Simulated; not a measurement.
# SnSeS: a trial structure relaxed, part 2 of 2

Aim: relax SnSeS from this start, structure listed in a database for this formula (P3m1, No. 156), and see where it ends.

DFT PBE, scalar-relativistic, plane waves, PAW.

## 4. Relaxation repeated from the new cell

The input, input.yaml:

```yaml
crystal:
  lattice:
    - [3.7880743948, 0.0, 0.0]
    - [-1.8940371974, 3.2805686573, 0.0]
    - [0.0, 0.0, 6.910214066]
  atoms:
    - { symbol: Sn, position: [0.3333333333, 0.6666666667, 0.0072532384] }
    - { symbol: Se, position: [0.0, 0.0, 0.7740859214] }
    - { symbol: S, position: [0.6666666667, 0.3333333333, 0.2186618402] }
basis:
  ecutwfc: 420
kpoints:
  mp_grid: { grid: [12, 12, 4] }
hamiltonian:
  xc: pbe
scf:
  occupations: { method: gaussian, width: 0.02 }
output:
  forces: true
  stress: true
  eigenvalues: true
relax:
  adjacent_minimum: "off"
  f_tol: 0.01
  max_steps: 80
  cell: { stress_tol: 0.05 }
```

Started as:

```sh
> dft run input.yaml --threads 1 --pin off --max-ram 2560MiB --backend cpu --events-out ev --progress --plain --runs-dir out
```

Standard output (excerpt; [...] marks lines left out):

```text
Warning: RAYON_NUM_THREADS=1 ignored (pool sized by the plan → 1); use --threads N
[...]
Pseudopotentials: kind: paw
Pseudopotential: Sn, paw, valence charge 14, recommended cutoff 420 eV (normal), Sn.paw
Pseudopotential: Se, paw, valence charge 16, recommended cutoff 420 eV (normal), Se.paw
Pseudopotential: S, paw, valence charge 6, recommended cutoff 420 eV (normal), S.paw
Functional definition: PBE
[...]
Crystal: 3 atoms, lattice volume = 85.873 Å³
Basis set: ecut = 420 eV, 1691 PW (Γ), exchange–correlation on 54×54×96 points (8 copies of the dense FFT grid, shifted against one another)
Bands: 22, of which v1, the nominal top of the filled ones, is band 18 counted from 1 (17 counted from 0)
Symmetry: 6 space group operations
Space group: P3m1 (ITA 156), of the structure as read, at distance tolerance 4.4e-5 Å
k-points: 69 of 576 (time reversal used)
[...]
  atom   1  Sn     0.00000000    -0.00000000     0.00010078
  atom   2  Se     0.00000000    -0.00000000    -0.00053367
  atom   3  S      0.00000000     0.00000000     0.00043273
[...]
--- Stress (GPa, compression-positive) ---
       -0.006195      -0.000000      -0.000000
        0.000000      -0.006195      -0.000000
       -0.000000       0.000000       0.034023
  P = ⅓ Tr σ = 0.0072 GPa (0.072 kbar)
--- Band table (eV; the first three rows and the last of 69) ---
[... band rows left out ...]
[...]
--- Relaxed structure (1 steps of the walk, 1 accepted, 1 SCFs on fresh bases) ---
  F+E_penalty+E_count = -12396.40190817 eV   max|allowed force component| = 5.336e-4 eV/Å   (the final SCF, on the basis selected at the relaxed cell)
  cell:  # Å, volume = 85.8735 Å³
    - [3.788074394787204, 0.0, 0.0]
    - [-1.894037197393602, 3.2805686573110817, 0.0]
    - [0.0, 0.0, 6.910214066]
  atoms:
    - { symbol: Sn, position: [0.3333333333333333, 0.6666666666666666, 0.0072532384] }
    - { symbol: Se, position: [0.0, 0.0, 0.7740859213999999] }
    - { symbol: S, position: [0.6666666666666666, 0.3333333333333333, 0.2186618402] }
```

Wall time 29 s (1 thread of Arm Neoverse V1, shared host); peak memory 0.41 GiB.

Relaxation path:

```csv
step,E - E(step 1) (eV/cell),largest force component (eV/Å),pressure (GPa),volume (Å³)
1,0.0000,0.0006,0.01,85.87
2,0.0000,0.0005,0.01,85.87
```

Step 1 is the start. Step 2 repeats the geometry before it on a plane-wave basis chosen anew for that cell, so its energy need not be comparable with the rows above.

|  | before | after | change |
| --- | --- | --- | --- |
| a (Å) | 3.788 | 3.788 | 0.0 % |
| b (Å) | 3.788 | 3.788 | 0.0 % |
| c (Å) | 6.910 | 6.910 | 0.0 % |
| volume (Å³/atom) | 28.62 | 28.62 | 0.0 % |
| shortest distance (Å) | 2.630 | 2.630 | 0.0 % |
| space group (0.01 Å) | P3m1 | P3m1 | same |

Forces and stress were held to the start's 6 operations: a distortion of lower symmetry was not tested.

## 5. Results

This closing draws on all 2 parts. Changes of volume or cell count from the first structure of part 1.

Formation energies count from the elements, computed with the same settings in runs not shown here.

```
                          quantity                                                                       value
                              cell  a = 3.788 Å, b = 3.788 Å, c = 6.910 Å, α = 90.00°, β = 90.00°, γ = 120.00°
                       space group                                                              P3m1 (No. 156)
                            volume                                                               28.62 Å³/atom
                   gap on the mesh                                                                     0.92 eV
formation energy from the elements                                                              -0.350 eV/atom
```

What this shows: The space group stayed P3m1, and from the first guess the volume went from 25.98 to 28.62 Å³/atom. With -0.35 eV/atom it lies under the elements, which doesn't yet make it stable against other compounds of them. Layers here are held mostly by dispersion, which this level lacks, so their spacing and the stiffness across them are unreliable there.

These are semilocal Kohn-Sham gaps, which aren't the measured quantity. Such gaps usually fall short of the measured ones.
